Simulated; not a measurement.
# TaCu3H6: one candidate of a structure search, part 4 of 4

Aim: relax a trial structure of TaCu3H6 and see where it ends.

DFT PBE, scalar-relativistic, plane waves, PAW. The steps go on from the part before.

## Step 5: Changing settings: mp_grid.grid [15, 15, 15]

input.yaml reads:

```yaml
crystal:
  lattice:
    - [0.0, 3.5091817891, 3.5091817891]
    - [3.5091817891, 0.0, 3.5091817891]
    - [3.5091817891, 3.5091817891, 0.0]
  atoms:
    - { symbol: Ta, position: [0.0, 0.0, 0.0] }
    - { symbol: Cu, position: [0.75, 0.75, 0.75] }
    - { symbol: Cu, position: [0.25, 0.25, 0.25] }
    - { symbol: Cu, position: [0.5, 0.5, 0.5] }
    - { symbol: H, position: [0.7388624383, 0.2611375617, 0.2611375617] }
    - { symbol: H, position: [0.2611375617, 0.2611375617, 0.7388624383] }
    - { symbol: H, position: [0.2611375617, 0.7388624383, 0.7388624383] }
    - { symbol: H, position: [0.2611375617, 0.7388624383, 0.2611375617] }
    - { symbol: H, position: [0.7388624383, 0.2611375617, 0.7388624383] }
    - { symbol: H, position: [0.7388624383, 0.7388624383, 0.2611375617] }
basis:
  ecutwfc: 420
kpoints:
  mp_grid: { grid: [15, 15, 15] }
hamiltonian:
  xc: pbe
scf:
  occupations: { method: gaussian, width: 0.1 }
output:
  forces: true
  eigenvalues: true
  stress: true
```

The run is started by

```sh
$ dft run input.yaml --threads 1 --pin off --max-ram 2048MiB --backend cpu --events-out ev --progress --plain --runs-dir out
```

The program printed (excerpt; [...] marks lines left out):

```text
Warning: RAYON_NUM_THREADS=1 ignored (pool sized by the plan → 1); use --threads N
[...]
Pseudopotentials: kind: paw
Pseudopotential: Ta, paw, valence charge 13, recommended cutoff 420 eV (normal), Ta.paw
Pseudopotential: Cu, paw, valence charge 19, recommended cutoff 420 eV (normal), Cu.paw
Pseudopotential: H, paw, valence charge 1, recommended cutoff 420 eV (normal), H.paw
Functional definition: PBE
[...]
Crystal: 10 atoms, lattice volume = 86.427 Å³
[...]
  atom   5  H      0.00676260    -0.00000000    -0.00000000
  atom   6  H      0.00000000    -0.00000000     0.00676260
  atom   7  H     -0.00676260     0.00000000     0.00000000
  atom   8  H      0.00000000     0.00676260    -0.00000000
[...]
--- Stress (GPa, compression-positive) ---
       -0.043941      -0.000000      -0.000000
       -0.000000      -0.043941      -0.000000
        0.000000       0.000000      -0.043941
  P = ⅓ Tr σ = -0.0439 GPa (-0.439 kbar)
--- Band table (eV; the first three rows and the last of 120) ---
[...]
```

Run time: 23 s. Hardware: 1 thread of Arm Neoverse V2, shared host; peak memory 0.6 GiB.

```tsv
run	ending	energy change	pressure (GPa)	gap (eV)	force (eV/Å)	cycles	time
step 4	converged	0	0.0	0.00	0.00	-	42 s
variant	converged	0.0 meV/atom	0.0	0.00	0.01	9	23 s
```

Changing the k-point mesh hardly moves the energy: 0.0 meV/atom.

## Step 6: Results

This closing draws on all 4 parts. Changes of volume or cell count from the first structure of part 1.

```
                                                              quantity                                                                      value
                                symmetry at the end (tolerance 0.05 Å)                                                space group Fm-3m (No. 225)
                                                     conventional cell  a = 7.018 Å, b = 7.018 Å, c = 7.018 Å, α = 90.00°, β = 90.00°, γ = 90.00°
                                                                volume                                                               8.64 Å³/atom
energy over the elements (uncorrected; H, N, O, F and Cl as molecules)                                                              +0.54 eV/atom
                                                       gap on the mesh                                                               none (metal)
```

What this shows: The space group Fm-3m (No. 225) is kept, and the volume per atom shrinks by 23.5 % from the first guess. The formation energy is positive, so the separate elements lie lower. No finished test with a distortion of lower symmetry is shown, so the end may be a saddle point. The runs treat Ta without spin-orbit coupling.
